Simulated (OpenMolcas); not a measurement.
**Ho²⁺ among point charges: CASSCF levels and susceptibility**

How does a field of 4 point charges split the states of Ho²⁺, and what χT follows?

The numbers are computed with OpenMolcas 26.06 (state-averaged CASSCF, spin-orbit coupling by RASSI with atomic mean-field integrals), except any that are marked as measured or tabulated.

## (1) Starting point

- Species: Ho²⁺ (holmium, Z = 67, 65 electrons)
- Basis: ANO-RCC-VDZP [7s6p4d2f1g], 68 functions
- Scalar Hamiltonian: DKH2, point nucleus
- Inactive shells: 1s 2s 2p 3s 3p 3d 4s 4p 4d 5s 5p
- Active space: 11 electrons in 7 orbitals (4f)
- Some configurations of this space: 4f11
- Orbitals: optimised for the highest spin of each parity, averaged over all roots

Outer shells as boxes (Hund's rule):

4f11
```
4f [↑↓][↑↓][↑↓][↑↓][↑ ][↑ ][↑ ]
```

The ion sits among 4 point charges of -0.5 e arranged as a tetrahedron (Td), 2.68 Å from the ion.

The work runs as a chain of OpenMolcas steps in one folder; each step below is one input file. Labels, J, g values, rates, χT and fits are worked out afterwards by a script from the matrices that RASSI stores.

## (2) GATEWAY and SEWARD: basis and integrals

File a.inp:

```
&GATEWAY
Coord
1

Ho 0.0 0.0 0.0
Basis=ANO-RCC-VDZP
Group=NoSym
NoMove
AngMom=0.0 0.0 0.0
AMFI
XField
4 Angstrom 0
1.547299 1.547299 1.547299 -0.500000
1.547299 -1.547299 -1.547299 -0.500000
-1.547299 1.547299 -1.547299 -0.500000
-1.547299 -1.547299 1.547299 -0.500000
&SEWARD
```

Launch:

```sh
> OMP_NUM_THREADS=1 MOLCAS_MEM=2252 MOLCAS_PROJECT=a pymolcas a.inp > a.log
```

Standard output:

```text
Basis set label: HO.ANO-RCC...7S6P4D2F1G.

      Electronic valence basis set:
      ------------------
      Associated Effective Charge  67.000000 au
      Associated Actual Charge     67.000000 au
      Nuclear Model: Point charge

      Shell  nPrim  nBasis  Cartesian Spherical Contaminant
         s      25       7        X
         p      22       6        X
         d      15       4                 X
         f      11       2                 X
         g       4       1                 X
                  Relativistic Douglas-Kroll-Hess integrals:
                    - DKH order of Hamiltonian: 2
                    - DKH order of Properties : 0
                  Atomic mean-field integrals
```

## (3) Reference wave functions, quartets, 35 roots

File a.inp:

```
&RASSCF
FileOrb=start.orb
Symmetry=1
Spin=4
nActEl=11 0 0
Inactive=27
Ras2=7
CIRoot=35 35 1
SDav=35
CIMx=300
Iter=120 100
PrWF=0.3
OrbListing=Nothing
MaxOrb=0
>>> COPY $Project.JobIph JOB001
```

start.orb holds the contracted functions of the basis, ordered by shell, or the orbitals of the step before.

Standard output:

```text
Wave function specifications:
      -----------------------------

      Number of closed shell electrons          54
      Number of electrons in active shells      11
      Max number of holes in RAS1 space          0
      Max nr of electrons in RAS3 space          0
      Number of inactive orbitals               27
      Number of active orbitals                  7
      Number of secondary orbitals              34
      Spin quantum number                      1.5
      State symmetry                             1
Orbital specifications:
      -----------------------

      Symmetry species                           1
                                                 a
      Frozen orbitals                            0
      Inactive orbitals                         27
      Active orbitals                            7
      RAS1 orbitals                              0
      RAS2 orbitals                              7
      RAS3 orbitals                              0
      Secondary orbitals                        34
      Deleted orbitals                           0
      Number of basis functions                 68
      Number of CSFs                            35
      Number of root(s) required                35
      Iter CI   SX   CI       RASSCF       Energy    max ROT     max BLB   max BLB  Level Ln srch  Step   QN
          iter iter root      energy       change     param      element    value   shift minimum  type update
 Nr of preliminary CI iterations:   1
      Total energies have been shifted. Add               -12000.00 au
        1   1    9    0  -604.95289675    0.00E+00  -2.50E-02   31  56 1 -1.20E-01*  0.26   0.00    SX    NO
        2   1    8    0  -604.95165638    1.24E-03* -2.82E-02   29  54 1  1.32E-01*  0.07   0.00    SX    NO
        3   1    8    0  -604.94340584    8.25E-03* -3.34E-02   31  56 1 -1.63E-01*  0.31   0.00    SX    NO
        4   1    8    0  -604.93754477    5.86E-03*  3.93E-02   33  58 1  1.84E-01*  0.03   0.00    SX    NO
        5   1    8    0  -604.92163380    1.59E-02* -2.66E-02   31  56 1 -2.24E-01*  0.36   0.44    SX   YES
        6   1    8    0  -604.96523242   -4.36E-02* -5.15E-03   33  58 1  4.94E-02*  0.14   0.82    QN   YES
        7   1    7    0  -604.96744395   -2.21E-03* -4.64E-04   31  56 1 -4.71E-03*  0.18   0.92    QN   YES
        8   1    6    0  -604.96746621   -2.23E-05*  2.19E-04   31  43 1 -2.23E-04*  0.17   1.05    QN   YES
        9   1    6    0  -604.96746659   -3.78E-07*  1.53E-04   31  43 1 -1.34E-04*  0.17   1.70    LS   YES
       10   1    6    0  -604.96746666   -7.73E-08* -1.03E-04   33  58 1  1.63E-04*  0.17   1.00    QN   YES
       11   1    5    0  -604.96746674   -7.47E-08* -5.77E-05   27  39 1  5.87E-05   0.17   1.56    LS   YES
       12   1    5    0  -604.96746675   -1.10E-08*  1.46E-05   31  56 1 -2.43E-05   0.17   1.00    QN   YES
       13   1    4    0  -604.96746675   -2.13E-09   1.41E-05   29  36 1  7.88E-06   0.17   1.46    QN   YES
      Convergence after 13 iterations
       14   1    4    0  -604.96746675   -3.78E-10   1.41E-05   29  36 1  2.55E-06   0.17   1.46    QN   YES
      Natural orbitals and occupation numbers for root  1
      sym 1:   1.897883   1.272042   1.529600   1.307078   1.779525   1.682442   1.531430
      Natural orbitals and occupation numbers for root  2
      sym 1:   1.288501   1.272042   1.519396   1.882129   1.764668   1.708384   1.564879
      Natural orbitals and occupation numbers for root  3
      sym 1:   1.891780   1.383184   1.165378   1.849833   1.371040   1.636759   1.702027
::    RASSCF root number  1 Total energy: -12605.04420656
::    RASSCF root number  2 Total energy: -12605.04420656
::    RASSCF root number  3 Total energy: -12605.04419807
::    RASSCF root number  4 Total energy: -12605.04419807
::    RASSCF root number  5 Total energy: -12605.04419807
::    RASSCF root number  6 Total energy: -12605.04414211
::    RASSCF root number  7 Total energy: -12605.04411000
::    RASSCF root number  8 Total energy: -12605.04411000
::    RASSCF root number  9 Total energy: -12605.04411000
::    RASSCF root number 10 Total energy: -12605.04409044
::    RASSCF root number 11 Total energy: -12605.04409044
::    RASSCF root number 12 Total energy: -12605.04409044
::    RASSCF root number 13 Total energy: -12605.04407384
::    RASSCF root number 14 Total energy: -12604.96751575
::    RASSCF root number 15 Total energy: -12604.96751575
::    RASSCF root number 16 Total energy: -12604.96751575
::    RASSCF root number 17 Total energy: -12604.96746728
::    RASSCF root number 18 Total energy: -12604.96745647
::    RASSCF root number 19 Total energy: -12604.96745647
::    RASSCF root number 20 Total energy: -12604.96745647
::    RASSCF root number 21 Total energy: -12604.96735067
::    RASSCF root number 22 Total energy: -12604.92377523
::    RASSCF root number 23 Total energy: -12604.92377523
::    RASSCF root number 24 Total energy: -12604.92377523
::    RASSCF root number 25 Total energy: -12604.92362001
::    RASSCF root number 26 Total energy: -12604.92362001
::    RASSCF root number 27 Total energy: -12604.92358909
::    RASSCF root number 28 Total energy: -12604.92358909
::    RASSCF root number 29 Total energy: -12604.92358909
::    RASSCF root number 30 Total energy: -12604.92354545
```

## (4) CASSCF: doublets, 112 roots

File a.inp:

```
&RASSCF
FileOrb=start.orb
Symmetry=1
Spin=2
nActEl=11 0 0
Inactive=27
Ras2=7
CIRoot=112 112 1
SDav=112
CIMx=300
Iter=120 100
PrWF=0.3
OrbListing=Nothing
MaxOrb=0
CIOnly
>>> COPY $Project.JobIph JOB002
```

Standard output:

```text
Wave function specifications:
      -----------------------------

      Number of closed shell electrons          54
      Number of electrons in active shells      11
      Max number of holes in RAS1 space          0
      Max nr of electrons in RAS3 space          0
      Number of inactive orbitals               27
      Number of active orbitals                  7
      Number of secondary orbitals              34
      Spin quantum number                      0.5
      State symmetry                             1
Orbital specifications:
      -----------------------

      Symmetry species                           1
                                                 a
      Frozen orbitals                            0
      Inactive orbitals                         27
      Active orbitals                            7
      RAS1 orbitals                              0
      RAS2 orbitals                              7
      RAS3 orbitals                              0
      Secondary orbitals                        34
      Deleted orbitals                           0
      Number of basis functions                 68
      Number of CSFs                           112
      Number of root(s) required               112
      Iter CI   SX   CI       RASSCF       Energy    max ROT     max BLB   max BLB  Level Ln srch  Step   QN
          iter iter root      energy       change     param      element    value   shift minimum  type update
 Nr of preliminary CI iterations:   1
        1   1    0    0-12604.85197614    0.00E+00   0.00E+00   31  56 1 -7.86E-03*  0.00   0.00    SX    NO
      Natural orbitals and occupation numbers for root  1
      sym 1:   1.528360   1.595133   1.546273   1.568267   1.587435   1.597015   1.577517
      Natural orbitals and occupation numbers for root  2
      sym 1:   1.600567   1.598672   1.531676   1.588302   1.570937   1.556716   1.553130
      Natural orbitals and occupation numbers for root  3
      sym 1:   1.592675   1.587222   1.596587   1.525772   1.548898   1.568791   1.580055
::    RASSCF root number  1 Total energy: -12604.96909674
::    RASSCF root number  2 Total energy: -12604.96909674
::    RASSCF root number  3 Total energy: -12604.96909674
::    RASSCF root number  4 Total energy: -12604.96909416
::    RASSCF root number  5 Total energy: -12604.96909416
::    RASSCF root number  6 Total energy: -12604.96907331
::    RASSCF root number  7 Total energy: -12604.96907331
::    RASSCF root number  8 Total energy: -12604.96907331
::    RASSCF root number  9 Total energy: -12604.96906982
::    RASSCF root number 10 Total energy: -12604.96906982
::    RASSCF root number 11 Total energy: -12604.96906982
::    RASSCF root number 12 Total energy: -12604.94412087
::    RASSCF root number 13 Total energy: -12604.94412087
::    RASSCF root number 14 Total energy: -12604.94412087
::    RASSCF root number 15 Total energy: -12604.94408604
::    RASSCF root number 16 Total energy: -12604.94408604
::    RASSCF root number 17 Total energy: -12604.94407343
::    RASSCF root number 18 Total energy: -12604.94407343
::    RASSCF root number 19 Total energy: -12604.94407343
::    RASSCF root number 20 Total energy: -12604.94405607
::    RASSCF root number 21 Total energy: -12604.93077168
::    RASSCF root number 22 Total energy: -12604.93077168
::    RASSCF root number 23 Total energy: -12604.93077168
::    RASSCF root number 24 Total energy: -12604.93076281
::    RASSCF root number 25 Total energy: -12604.93076281
::    RASSCF root number 26 Total energy: -12604.93076281
::    RASSCF root number 27 Total energy: -12604.93068775
::    RASSCF root number 28 Total energy: -12604.93066191
::    RASSCF root number 29 Total energy: -12604.93066191
::    RASSCF root number 30 Total energy: -12604.93066191
```

CIOnly: the orbitals of an earlier block are kept, and only the CI is solved.

(Continued in part 2 of 2.)

Run time: the OpenMolcas run behind this took 30 s of wall time on one thread of Arm Neoverse V2. The host was shared, so the time is rough.
